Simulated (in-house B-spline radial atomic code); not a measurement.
# Hg³⁺: ionisation energy by several methods

Wanted: one ionisation energy, Hg³⁺ to configuration [Xe] 4f14 5d8, up the ladder of functionals.

Method: scalar-relativistic (X2C), several functionals, spin-polarised; spherical all-electron atom at the radial basis limit. Code: in-house B-spline radial atomic code version 1.

## 1. Starting point

* element: mercury (Z = 80)
* charge: +3
* electrons: 77
* configuration: [Xe] 4f14 5d9
* nucleus: Fermi, rms radius 5.465 fm

Outer shells as boxes (Hund's rule):

[Xe] 4f14 5d9
```
[Xe] core
4f [↑↓][↑↓][↑↓][↑↓][↑↓][↑↓][↑↓]
5d [↑↓][↑↓][↑↓][↑↓][↑ ]
```

Where spins are not typed, each open shell is filled with up spins first.

## 2. SCAN

The run's settings:

```ini
Z = 80
electrons = 77.0
configuration = [Xe] 4f14 5d9
hamiltonian = x2c
method = scan,scan
spin_polarised = True
nucleus = fermi
rms_radius = 5.4648
mass_number = 202
atomic_mass = 201.970643604
speed_of_light = 137.035999084
```

## 3. BP86

Settings: those of step 2 with these lines changed.

```diff
@@ -4,3 +4,3 @@
 hamiltonian = x2c
-method = scan,scan
+method = b88,p86
 spin_polarised = True
```

## 4. revTPSS

Settings: those of step 3 with these lines changed.

```diff
@@ -4,3 +4,3 @@
 hamiltonian = x2c
-method = b88,p86
+method = revtpss,revtpss
 spin_polarised = True
```

## 5. PW91

Settings: those of step 4 with these lines changed.

```diff
@@ -4,3 +4,3 @@
 hamiltonian = x2c
-method = revtpss,revtpss
+method = pw91,pw91
 spin_polarised = True
```

## 6. exchange-only LDA

Settings: those of step 5 with these lines changed.

```diff
@@ -4,3 +4,3 @@
 hamiltonian = x2c
-method = pw91,pw91
+method = lda,
 spin_polarised = True
```

## 7. OLYP

Settings: those of step 6 with these lines changed.

```diff
@@ -4,3 +4,3 @@
 hamiltonian = x2c
-method = lda,
+method = optx,lyp
 spin_polarised = True
```

Before running: The tabulated ionisation energy is 48.55 ± 0.15 eV (measured; NIST Atomic Spectra Database). What does each method give, and which comes nearest?

As calculated:

| method | rung | total energy (hartree) | ΔSCF (eV) | −ε highest (eV) | ΔSCF less tabulated (eV) |
| --- | --- | --- | --- | --- | --- |
| exchange-only LDA | LDA | -19603.4379 | 47.687 | 40.678 (5d down) | -0.863 |
| BP86 | GGA | -19625.9632 | 49.228 | 42.164 (5d down) | +0.678 |
| PW91 | GGA | -19625.5133 | 49.200 | 42.136 (5d down) | +0.650 |
| OLYP | GGA | -19630.4012 | 49.209 | 42.135 (5d down) | +0.659 |
| SCAN | meta-GGA | -19624.5414 | 49.191 | 42.195 (5d down) | +0.641 |
| revTPSS | meta-GGA | -19621.1304 | 49.026 | 41.972 (5d down) | +0.476 |

What this shows: Against the tabulated ionisation energy, 48.55 ± 0.15 eV (measured; NIST Atomic Spectra Database), the best here is revTPSS (+0.476 eV) and the worst exchange-only LDA (-0.863 eV, or 1.8 %). Relativistic terms that these runs lack can be as large as the gaps between close methods, so the nearest may be so by luck. Spin-orbit coupling is left out. Open shells are averaged (over orientations, and over spins where the run is restricted), while tables refer to the lowest levels. For the semilocal functionals minus the highest level recovers only 85 to 86 % of their own ΔSCF value, a mark of self-interaction.

Members of this set that are not shown: 1 did not converge; 11 used exact exchange with fractional occupations of an open shell, which is unsound here.

**Sources of the measured values.**

From NIST Atomic Spectra Database: ionisation energy of Hg³⁺ 48.55 ± 0.15 eV.

Timing: 6 timed runs behind this took 0.37 to 0.68 s of wall time each (median 0.42 s), on one thread (processor not recorded).
